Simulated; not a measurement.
# SnF4: a two-dimensional strain map, part 2 of 3

This session takes SnF4 and sets out to map the energy over biaxial and axial strain.

DFT r2SCAN, scalar-relativistic, plane waves, PAW.

**9. Point p = 0.050, q = -0.050**

input.yaml

```yaml
crystal:
  lattice:
    - [-2.12625, 2.12625, 3.76675]
    - [2.12625, -2.12625, 3.76675]
    - [2.12625, 2.12625, -3.76675]
  atoms:
    - { symbol: Sn, position: [0.0, 0.0, 0.0] }
    - { symbol: F, position: [0.237, 0.237, 0.0] }
    - { symbol: F, position: [0.763, 0.763, 0.0] }
    - { symbol: F, position: [0.5, 0.0, 0.5] }
    - { symbol: F, position: [0.0, 0.5, 0.5] }
basis:
  ecutwfc: 500
kpoints:
  mp_grid: { grid: [8, 8, 8] }
hamiltonian:
  xc: r2scan
scf:
  occupations: { method: gaussian, width: 0.05 }
output:
  forces: true
  stress: true
  eigenvalues: true
```

Run with:

```bash
> dft run input.yaml --threads 1 --pin off --max-ram 2560MiB --backend cpu --events-out ev --progress --plain --runs-dir out
```

Output (excerpt; [...] marks lines left out):

```text
Warning: RAYON_NUM_THREADS=1 ignored (pool sized by the plan → 1); use --threads N
[...]
Pseudopotentials: kind: paw
Pseudopotential: Sn, paw, valence charge 14, recommended cutoff 500 eV (meta_gga), Sn.paw
Pseudopotential: F, paw, valence charge 7, recommended cutoff 500 eV (meta_gga), F.paw
Functional definition: r2SCAN
[...]
Crystal: 5 atoms, lattice volume = 68.117 Å³
[...]
  atom   2  F     -0.00000000    -0.00000000     3.05159654
  atom   3  F      0.00000000     0.00000000    -3.05159654
  atom   4  F      0.00000000     0.00000000    -0.00000000
  atom   5  F      0.00000000     0.00000000    -0.00000000
[...]
--- Stress (GPa, compression-positive) ---
       -9.057408       0.000000       0.000000
        0.000000      -9.057408       0.000000
        0.000000       0.000000      26.932162
  P = ⅓ Tr σ = 2.9391 GPa (29.391 kbar)
--- Band table (eV; the first three rows and the last of 59) ---
[... band rows left out ...]
[...]
```

Wall time 17 s (1 thread of Arm Neoverse V1, shared host); peak memory 0.59 GiB.

**10. At p = 0.050, q = 0.000**

input.yaml: that of step 9 with these lines changed.

```diff
@@ -2,5 +2,5 @@
   lattice:
-    - [-2.12625, 2.12625, 3.76675]
-    - [2.12625, -2.12625, 3.76675]
-    - [2.12625, 2.12625, -3.76675]
+    - [-2.12625, 2.12625, 3.965]
+    - [2.12625, -2.12625, 3.965]
+    - [2.12625, 2.12625, -3.965]
   atoms:
```

Run with:

```bash
> dft run input.yaml --threads 1 --pin off --max-ram 2560MiB --backend cpu --events-out ev --progress --plain --runs-dir out
```

Output (excerpt; [...] marks lines left out):

```text
Warning: RAYON_NUM_THREADS=1 ignored (pool sized by the plan → 1); use --threads N
[...]
[... 4 set-up lines as earlier in the session ...]
[...]
Crystal: 5 atoms, lattice volume = 71.702 Å³
[...]
  atom   2  F      0.00000000    -0.00000000    -0.05347211
  atom   3  F     -0.00000000    -0.00000000     0.05347211
  atom   4  F      0.00000000     0.00000000    -0.00000000
  atom   5  F      0.00000000     0.00000000    -0.00000000
[...]
--- Stress (GPa, compression-positive) ---
      -10.035787       0.000000       0.000000
        0.000000     -10.035787      -0.000000
        0.000000       0.000000      -0.682085
  P = ⅓ Tr σ = -6.9179 GPa (-69.179 kbar)
--- Band table (eV; the first three rows and the last of 59) ---
[... band rows left out ...]
[...]
```

It took 18 s on 1 thread of Arm Neoverse V1, shared host; peak memory 0.67 GiB.

**11. Point p = 0.050, q = 0.050**

input.yaml: that of step 10 with these lines changed.

```diff
@@ -2,5 +2,5 @@
   lattice:
-    - [-2.12625, 2.12625, 3.965]
-    - [2.12625, -2.12625, 3.965]
-    - [2.12625, 2.12625, -3.965]
+    - [-2.12625, 2.12625, 4.16325]
+    - [2.12625, -2.12625, 4.16325]
+    - [2.12625, 2.12625, -4.16325]
   atoms:
```

Run with:

```bash
> dft run input.yaml --threads 1 --pin off --max-ram 2560MiB --backend cpu --events-out ev --progress --plain --runs-dir out
```

Output (excerpt; [...] marks lines left out):

```text
[...]
SCF converged after 7 iterations
Free energy (F): -9278.754918 eV
[...]
E sigma→0 (E₀):  -9278.754918 eV
Fermi energy:    2.063496 eV
[...]
--- Forces (eV/Å), atoms counted from 1 ---
  atom   1  Sn    -0.00000000     0.00000000     0.00000000
  atom   2  F      0.00000000     0.00000000    -1.92473072
  atom   3  F      0.00000000     0.00000000     1.92473072
  atom   4  F      0.00000000     0.00000000    -0.00000000
  atom   5  F      0.00000000     0.00000000    -0.00000000
[...]
--- Stress (GPa, compression-positive) ---
      -10.393768      -0.000000       0.000000
       -0.000000     -10.393768       0.000000
        0.000000       0.000000     -17.681517
  P = ⅓ Tr σ = -12.8230 GPa (-128.230 kbar)
--- Band table (eV; the first three rows and the last of 59) ---
[... band rows left out ...]
[...]
```

Run time: 19 s. Hardware: 1 thread of Arm Neoverse V1, shared host; peak memory 0.68 GiB.

**12. Point p = -0.050, q = -0.025**

input.yaml: that of step 11 with these lines changed.

```diff
@@ -2,5 +2,5 @@
   lattice:
-    - [-2.12625, 2.12625, 4.16325]
-    - [2.12625, -2.12625, 4.16325]
-    - [2.12625, 2.12625, -4.16325]
+    - [-1.92375, 1.92375, 3.865875]
+    - [1.92375, -1.92375, 3.865875]
+    - [1.92375, 1.92375, -3.865875]
   atoms:
```

Run with:

```bash
> dft run input.yaml --threads 1 --pin off --max-ram 2560MiB --backend cpu --events-out ev --progress --plain --runs-dir out
```

Output (excerpt; [...] marks lines left out):

```text
Warning: RAYON_NUM_THREADS=1 ignored (pool sized by the plan → 1); use --threads N
[...]
[... 4 set-up lines as earlier in the session ...]
[...]
Crystal: 5 atoms, lattice volume = 57.228 Å³
[...]
  atom   2  F     -0.00000000    -0.00000000     2.04357598
  atom   3  F     -0.00000000     0.00000000    -2.04357598
  atom   4  F      0.00000000     0.00000000     0.00000000
  atom   5  F      0.00000000     0.00000000    -0.00000000
[...]
--- Stress (GPa, compression-positive) ---
       27.095525       0.000000       0.000000
        0.000000      27.095525       0.000000
       -0.000000       0.000000      21.937649
  P = ⅓ Tr σ = 25.3762 GPa (253.762 kbar)
--- Band table (eV; the first three rows and the last of 59) ---
[... band rows left out ...]
[...]
```

Run time: 17 s. Hardware: 1 thread of Arm Neoverse V1, shared host; peak memory 0.58 GiB.

**13. p = -0.050, q = 0.025**

input.yaml: that of step 12 with these lines changed.

```diff
@@ -2,5 +2,5 @@
   lattice:
-    - [-1.92375, 1.92375, 3.865875]
-    - [1.92375, -1.92375, 3.865875]
-    - [1.92375, 1.92375, -3.865875]
+    - [-1.92375, 1.92375, 4.064125]
+    - [1.92375, -1.92375, 4.064125]
+    - [1.92375, 1.92375, -4.064125]
   atoms:
@@ -23 +23,5 @@
   eigenvalues: true
+  write_density: true
+  write_potential: true
+  elf: true
+  volumetric_format: npy
```

Run with:

```bash
> dft run input.yaml --threads 1 --pin off --max-ram 2560MiB --backend cpu --events-out ev --progress --plain --runs-dir out
```

Output (excerpt; [...] marks lines left out):

```text
[...]
SCF converged after 7 iterations
Free energy (F): -9278.655629 eV
[...]
E sigma→0 (E₀):  -9278.655629 eV
Fermi energy:    5.776997 eV
[...]
--- Forces (eV/Å), atoms counted from 1 ---
  atom   1  Sn    -0.00000000     0.00000000    -0.00000000
  atom   2  F      0.00000000    -0.00000000    -0.54069356
  atom   3  F      0.00000000    -0.00000000     0.54069356
  atom   4  F      0.00000000     0.00000000    -0.00000000
  atom   5  F      0.00000000     0.00000000    -0.00000000
[...]
--- Stress (GPa, compression-positive) ---
       24.109336       0.000000       0.000000
        0.000000      24.109336       0.000000
        0.000000      -0.000000      -7.768423
  P = ⅓ Tr σ = 13.4834 GPa (134.834 kbar)
--- Band table (eV; the first three rows and the last of 59) ---
[... band rows left out ...]
[...]
```

Wall time 23 s (1 thread of Arm Neoverse V1, shared host); peak memory 0.57 GiB.

Axes a, b and c in the maps are those of this run's conventional cell (a, b, c = 3.848, 3.848, 8.128 Å).

Density in a lattice plane of the grid's cell (edges 3.85 and 8.13 Å, at 0.000 of the third edge), which holds Sn and F.

Ten even steps from ' ' (0.01 e/Å³) to '@' (17.25 e/Å³):
```
==::      ..--..      ::
                        
                        
==::                  ::
##==                  ==
::..                  ..
                        
                        
          ::--::        
        ..==%%==..      
          ::--::        
                        
                        
::..                  ..
##==                  ==
==::                  ::
                        
                        
==::      ..--..      ::
@@**..  ..==%%==..  ..**
```
Columns run along the first of these edges and rows up along the second, over one cell in 12 and 20 even steps from the bottom left corner. Atoms in the plane (fractional): Sn at (0.00, 0.00), F at (0.00, 0.24), F at (0.00, 0.76), F at (0.50, 0.50), F at (0.50, 0.00).

ELF in the same plane.

Values, 12 rows by 6 columns:
```
0.11 0.16 0.41 0.80 0.42 0.16
0.76 0.61 0.03 0.04 0.03 0.61
0.51 0.81 0.13 0.00 0.13 0.81
0.72 0.44 0.01 0.04 0.01 0.45
0.02 0.02 0.56 0.80 0.56 0.02
0.00 0.14 0.81 0.40 0.81 0.14
0.02 0.02 0.56 0.80 0.56 0.02
0.72 0.45 0.01 0.04 0.01 0.44
0.51 0.81 0.13 0.00 0.13 0.81
0.76 0.61 0.03 0.04 0.03 0.61
0.11 0.16 0.42 0.80 0.41 0.16
0.00 0.10 0.69 0.40 0.69 0.10
```
Columns run along the first of these edges and rows up along the second, over one cell in 6 and 12 even steps from the bottom left corner. Atoms in the plane (fractional): Sn at (0.00, 0.00), F at (0.00, 0.24), F at (0.00, 0.76), F at (0.50, 0.50), F at (0.50, 0.00).

Both are smooth fields of the valence electrons: close to the nuclei they are not physical.

Outside the cores ELF peaks at 0.84 in the shell around F, 0.6 Å from F; 0.83 beside F, off the lines to its neighbours, 0.6 Å from F.

**14. p = -0.025, q = -0.050**

input.yaml: that of step 13 with these lines changed.

```diff
@@ -2,5 +2,5 @@
   lattice:
-    - [-1.92375, 1.92375, 4.064125]
-    - [1.92375, -1.92375, 4.064125]
-    - [1.92375, 1.92375, -4.064125]
+    - [-1.974375, 1.974375, 3.76675]
+    - [1.974375, -1.974375, 3.76675]
+    - [1.974375, 1.974375, -3.76675]
   atoms:
@@ -23,5 +23 @@
   eigenvalues: true
-  write_density: true
-  write_potential: true
-  elf: true
-  volumetric_format: npy
```

Run with:

```bash
> dft run input.yaml --threads 1 --pin off --max-ram 2560MiB --backend cpu --events-out ev --progress --plain --runs-dir out
```

Output (excerpt; [...] marks lines left out):

```text
[...]
SCF converged after 7 iterations
Free energy (F): -9278.654752 eV
[...]
E sigma→0 (E₀):  -9278.654752 eV
Fermi energy:    5.941536 eV
[...]
--- Forces (eV/Å), atoms counted from 1 ---
  atom   1  Sn    -0.00000000     0.00000000     0.00000000
  atom   2  F      0.00000000    -0.00000000     3.63903678
  atom   3  F     -0.00000000    -0.00000000    -3.63903678
  atom   4  F      0.00000000     0.00000000     0.00000000
  atom   5  F      0.00000000     0.00000000     0.00000000
[...]
--- Stress (GPa, compression-positive) ---
       14.834840      -0.000000      -0.000000
       -0.000000      14.834840      -0.000000
        0.000000      -0.000000      37.851902
  P = ⅓ Tr σ = 22.5072 GPa (225.072 kbar)
--- Band table (eV; the first three rows and the last of 59) ---
[... band rows left out ...]
[...]
```

It took 15 s on 1 thread of Arm Neoverse V1, shared host; peak memory 0.58 GiB.

**15. At p = -0.025, q = 0.000**

input.yaml: that of step 14 with these lines changed.

```diff
@@ -2,5 +2,5 @@
   lattice:
-    - [-1.974375, 1.974375, 3.76675]
-    - [1.974375, -1.974375, 3.76675]
-    - [1.974375, 1.974375, -3.76675]
+    - [-1.974375, 1.974375, 3.965]
+    - [1.974375, -1.974375, 3.965]
+    - [1.974375, 1.974375, -3.965]
   atoms:
```

Run with:

```bash
> dft run input.yaml --threads 1 --pin off --max-ram 2560MiB --backend cpu --events-out ev --progress --plain --runs-dir out
```

Output (excerpt; [...] marks lines left out):

```text
Warning: RAYON_NUM_THREADS=1 ignored (pool sized by the plan → 1); use --threads N
[...]
[... 4 set-up lines as earlier in the session ...]
[...]
Crystal: 5 atoms, lattice volume = 61.825 Å³
[...]
  atom   2  F      0.00000000     0.00000000     0.41086911
  atom   3  F      0.00000000    -0.00000000    -0.41086911
  atom   4  F      0.00000000     0.00000000    -0.00000000
  atom   5  F      0.00000000     0.00000000     0.00000000
[...]
--- Stress (GPa, compression-positive) ---
       12.114386      -0.000000       0.000000
       -0.000000      12.114386       0.000000
        0.000000       0.000000       3.488284
  P = ⅓ Tr σ = 9.2390 GPa (92.390 kbar)
--- Band table (eV; the first three rows and the last of 59) ---
[... band rows left out ...]
[...]
```

Run time: 15 s. Hardware: 1 thread of Arm Neoverse V1, shared host; peak memory 0.58 GiB.

**16. Point p = -0.025, q = 0.050**

input.yaml: that of step 15 with these lines changed.

```diff
@@ -2,5 +2,5 @@
   lattice:
-    - [-1.974375, 1.974375, 3.965]
-    - [1.974375, -1.974375, 3.965]
-    - [1.974375, 1.974375, -3.965]
+    - [-1.974375, 1.974375, 4.16325]
+    - [1.974375, -1.974375, 4.16325]
+    - [1.974375, 1.974375, -4.16325]
   atoms:
```

Run with:

```bash
> dft run input.yaml --threads 1 --pin off --max-ram 2560MiB --backend cpu --events-out ev --progress --plain --runs-dir out
```

Output (excerpt; [...] marks lines left out):

```text
Warning: RAYON_NUM_THREADS=1 ignored (pool sized by the plan → 1); use --threads N
[...]
[... 4 set-up lines as earlier in the session ...]
[...]
Crystal: 5 atoms, lattice volume = 64.916 Å³
[...]
  atom   2  F      0.00000000    -0.00000000    -1.57204466
  atom   3  F      0.00000000     0.00000000     1.57204466
  atom   4  F      0.00000000     0.00000000     0.00000000
  atom   5  F      0.00000000     0.00000000     0.00000000
[...]
--- Stress (GPa, compression-positive) ---
       10.414028       0.000000       0.000000
        0.000000      10.414028       0.000000
        0.000000       0.000000     -18.169381
  P = ⅓ Tr σ = 0.8862 GPa (8.862 kbar)
--- Band table (eV; the first three rows and the last of 59) ---
[... band rows left out ...]
[...]
```

It took 18 s on 1 thread of Arm Neoverse V1, shared host; peak memory 0.67 GiB.

**17. At p = 0.000, q = -0.025**

input.yaml: that of step 16 with these lines changed.

```diff
@@ -2,5 +2,5 @@
   lattice:
-    - [-1.974375, 1.974375, 4.16325]
-    - [1.974375, -1.974375, 4.16325]
-    - [1.974375, 1.974375, -4.16325]
+    - [-2.025, 2.025, 3.865875]
+    - [2.025, -2.025, 3.865875]
+    - [2.025, 2.025, -3.865875]
   atoms:
```

Run with:

```bash
> dft run input.yaml --threads 1 --pin off --max-ram 2560MiB --backend cpu --events-out ev --progress --plain --runs-dir out
```

Output (excerpt; [...] marks lines left out):

```text
[...]
SCF converged after 7 iterations
Free energy (F): -9279.079818 eV
[...]
E sigma→0 (E₀):  -9279.079818 eV
Fermi energy:    4.622910 eV
[...]
--- Forces (eV/Å), atoms counted from 1 ---
  atom   1  Sn     0.00000000     0.00000000     0.00000000
  atom   2  F      0.00000000     0.00000000     1.64112536
  atom   3  F     -0.00000000     0.00000000    -1.64112536
  atom   4  F      0.00000000     0.00000000     0.00000000
  atom   5  F      0.00000000    -0.00000000    -0.00000000
[...]
--- Stress (GPa, compression-positive) ---
        3.162574      -0.000000       0.000000
       -0.000000       3.162574      -0.000000
        0.000000      -0.000000      15.954539
  P = ⅓ Tr σ = 7.4266 GPa (74.266 kbar)
--- Band table (eV; the first three rows and the last of 59) ---
[... band rows left out ...]
[...]
```

Run time: 18 s. Hardware: 1 thread of Arm Neoverse V1, shared host; peak memory 0.58 GiB.

**18. Point p = 0.000, q = 0.025**

input.yaml: that of step 17 with these lines changed.

```diff
@@ -2,5 +2,5 @@
   lattice:
-    - [-2.025, 2.025, 3.865875]
-    - [2.025, -2.025, 3.865875]
-    - [2.025, 2.025, -3.865875]
+    - [-2.025, 2.025, 4.064125]
+    - [2.025, -2.025, 4.064125]
+    - [2.025, 2.025, -4.064125]
   atoms:
```

Run with:

```bash
> dft run input.yaml --threads 1 --pin off --max-ram 2560MiB --backend cpu --events-out ev --progress --plain --runs-dir out
```

Output (excerpt; [...] marks lines left out):

```text
[...]
SCF converged after 7 iterations
Free energy (F): -9279.127439 eV
[...]
E sigma→0 (E₀):  -9279.127439 eV
Fermi energy:    3.920932 eV
[...]
--- Forces (eV/Å), atoms counted from 1 ---
  atom   1  Sn    -0.00000000     0.00000000     0.00000000
  atom   2  F      0.00000000     0.00000000    -0.85391910
  atom   3  F      0.00000000     0.00000000     0.85391910
  atom   4  F      0.00000000     0.00000000     0.00000000
  atom   5  F      0.00000000     0.00000000     0.00000000
[...]
--- Stress (GPa, compression-positive) ---
        1.627545       0.000000       0.000000
        0.000000       1.627545      -0.000000
        0.000000      -0.000000      -9.298119
  P = ⅓ Tr σ = -2.0143 GPa (-20.143 kbar)
--- Band table (eV; the first three rows and the last of 59) ---
[... band rows left out ...]
[...]
```

Wall time 18 s (1 thread of Arm Neoverse V1, shared host); peak memory 0.67 GiB.

(Part 2 of 3 ends here.)
